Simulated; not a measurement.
**BaAu4O: a trial structure relaxed**

Where does this trial cell of BaAu4O go when cell and atoms are let free, and does the end survive a random kick?

Computed with an electronic-structure code (DFT PBE, scalar-relativistic, plane waves, PAW, unless a step's input says otherwise).

## (1) Starting point

It takes space group F-43m (No. 216, cubic). The conventional cell has a = 7.939 Å, b = 7.939 Å, c = 7.939 Å, α = 90.00°, β = 90.00°, γ = 90.00°. Around Ba (site symmetry -43m) lie 12 Au at 3.29 Å and 4 O at 3.44 Å. Au (site symmetry 3m) has 6 Au at 2.78 to 2.84 Å and 3 Ba at 3.29 Å and 3 O at 3.29 Å as nearest neighbours. O (site symmetry -43m) is surrounded by 12 Au at 3.29 Å and 4 Ba at 3.44 Å.

Coordinates:

```xyz
6
Lattice="0.0000 3.9693 3.9693 3.9693 0.0000 3.9693 3.9693 3.9693 0.0000" Properties=species:S:1:pos:R:3 pbc="T T T"
Ba    0.0000    0.0000    0.0000
Au    2.9660    4.9725    4.9725
Au    2.9660    2.9660    2.9660
Au    4.9725    2.9660    4.9725
Au    4.9725    4.9725    2.9660
O     5.9539    5.9539    5.9539
```

A structure generator made this guess: species swapped into a database cell of Be4AlNi (F-43m, No. 216), with Au on the Be sites, O on the Al sites and Ba on the Ni sites. Its size is a rough estimate.

## (2) Probe: one point on a coarse mesh

The input, input.yaml:

```yaml
crystal:
  lattice:
    - [0.0, 3.96927717, 3.96927717]
    - [3.96927717, 0.0, 3.96927717]
    - [3.96927717, 3.96927717, 0.0]
  atoms:
    - { symbol: Ba, position: [0.0, 0.0, 0.0] }
    - { symbol: Au, position: [0.87912837, 0.37362388, 0.37362388] }
    - { symbol: Au, position: [0.37362388, 0.37362388, 0.37362388] }
    - { symbol: Au, position: [0.37362388, 0.87912837, 0.37362388] }
    - { symbol: Au, position: [0.37362388, 0.37362388, 0.87912837] }
    - { symbol: O, position: [0.75, 0.75, 0.75] }
basis:
  ecutwfc: 420
kpoints:
  mp_grid: { grid: [4, 4, 4] }
hamiltonian:
  xc: pbe
scf:
  occupations: { method: gaussian, width: 0.1 }
  lower_state_search: "off"
output:
  forces: true
  stress: true
  eigenvalues: true
```

Run with:

```sh
> dft run input.yaml --threads 1 --pin off --max-ram 2048MiB --backend cpu --events-out ev --progress --plain --runs-dir out
```

Output, shortened:

```text
Warning: RAYON_NUM_THREADS=1 ignored (pool sized by the plan → 1); use --threads N
[...]
Pseudopotentials: kind: paw
Pseudopotential: Ba, paw, valence charge 10, recommended cutoff 420 eV (normal), Ba.paw
Pseudopotential: Au, paw, valence charge 19, recommended cutoff 420 eV (normal), Au.paw
Pseudopotential: O, paw, valence charge 6, recommended cutoff 420 eV (normal), O.paw
Functional definition: PBE
[...]
Crystal: 6 atoms, lattice volume = 125.073 Å³
Basis set: ecut = 420 eV, 2421 PW (Γ), exchange–correlation on 80×80×80 points (8 copies of the dense FFT grid, shifted against one another)
Bands: 56, of which v1, the nominal top of the filled ones, is band 46 counted from 1 (45 counted from 0)
Symmetry: 24 space group operations
[...]
SCF converged after 7 iterations
Free energy (F): -59113.403164 eV
[...]
E sigma→0 (E₀):  -59113.401106 eV
Entropy (-TS):   -0.004116 eV (-0.686 meV/atom)
Fermi energy:    13.861009 eV
[...]
--- Forces (eV/Å), atoms counted from 1 ---
  atom   1  Ba     0.00000000     0.00000000     0.00000000
  atom   2  Au     0.41400520    -0.41400520    -0.41400520
  atom   3  Au     0.41400520     0.41400520     0.41400520
  atom   4  Au    -0.41400520     0.41400520    -0.41400520
  atom   5  Au    -0.41400520    -0.41400520     0.41400520
  atom   6  O      0.00000000    -0.00000000     0.00000000
[...]
--- Stress (GPa, compression-positive) ---
        0.781989      -0.000000       0.000000
       -0.000000       0.781989      -0.000000
        0.000000      -0.000000       0.781989
  P = ⅓ Tr σ = 0.7820 GPa (7.820 kbar)
--- Band table (eV; the first three rows and the last of 8) ---
[...]
```

Wall time 4.9 s (1 thread of Arm Neoverse V1, shared host); peak memory 0.36 GiB.

Read-out: pressure 0.8 GPa, largest force 0.72 eV/Å, gap on this mesh none (metal). A cheap, loose relaxation comes first.

## (3) Spin check on a coarse mesh

The input, input.yaml:

```yaml
crystal:
  lattice:
    - [0.0, 3.96927717, 3.96927717]
    - [3.96927717, 0.0, 3.96927717]
    - [3.96927717, 3.96927717, 0.0]
  atoms:
    - { symbol: Ba, position: [0.0, 0.0, 0.0] }
    - { symbol: Au, position: [0.87912837, 0.37362388, 0.37362388], spin: 1.0 }
    - { symbol: Au, position: [0.37362388, 0.37362388, 0.37362388], spin: 1.0 }
    - { symbol: Au, position: [0.37362388, 0.87912837, 0.37362388], spin: 1.0 }
    - { symbol: Au, position: [0.37362388, 0.37362388, 0.87912837], spin: 1.0 }
    - { symbol: O, position: [0.75, 0.75, 0.75] }
basis:
  ecutwfc: 420
kpoints:
  mp_grid: { grid: [4, 4, 4] }
hamiltonian:
  xc: pbe
scf:
  occupations: { method: gaussian, width: 0.1 }
  lower_state_search: "off"
output:
  forces: true
  stress: true
  eigenvalues: true
  populations: true
magnetization:
  spin_polarized: true
```

Run with:

```sh
> dft run input.yaml --threads 1 --pin off --max-ram 2048MiB --backend cpu --events-out ev --progress --plain --runs-dir out
```

Output, shortened:

```text
[...]
SCF converged after 17 iterations
Magnetization: 0.0000 μB (46.0000 up, 46.0000 down)
Absolute magnetization: 0.0000 μB (∫|ρ↑−ρ↓|, with the PAW one-centre terms)
Spin contamination: 0.0000 ħ² per cell (⟨S²⟩ above its minimum at these occupations)
[...]
       -0.000000       0.781986      -0.000000
        0.000000      -0.000000       0.781986
  P = ⅓ Tr σ = 0.7820 GPa (7.820 kbar)
--- Band table (eV; the first three rows and the last of 16) ---
[...]
--- Löwdin populations: 6 sites ---
  site symbol       q [e]    m [muB]
     0     Ba      8.5175    -0.0000
     1     Au     18.9145    -0.0000
     2     Au     18.9145    -0.0000
     3     Au     18.9145    -0.0000
     4     Au     18.9145    -0.0000
     5      O      6.9158     0.0000
  spilling = 0.009876 (of n_electrons = 92.000000)
```

It took 22 s on 1 thread of Arm Neoverse V1, shared host; peak memory 0.4 GiB.

Site by site:

```tsv
atom	Löwdin electrons
Ba1	8.52
Au2	18.91
Au3	18.91
Au4	18.91
Au5	18.91
O6	6.92
```

The Löwdin counts miss 0.91 of the 92 electrons, which the atomic orbitals do not span, so they are no charges.

The same cell is solved with trial moments on Au. The largest site moment that stays is 0.00 μB and the cell's total 0.00 μB. The workflow keeps spin only above 0.25 μB on a site, so the next run goes without spin.

(Continued in part 2 of 4.)
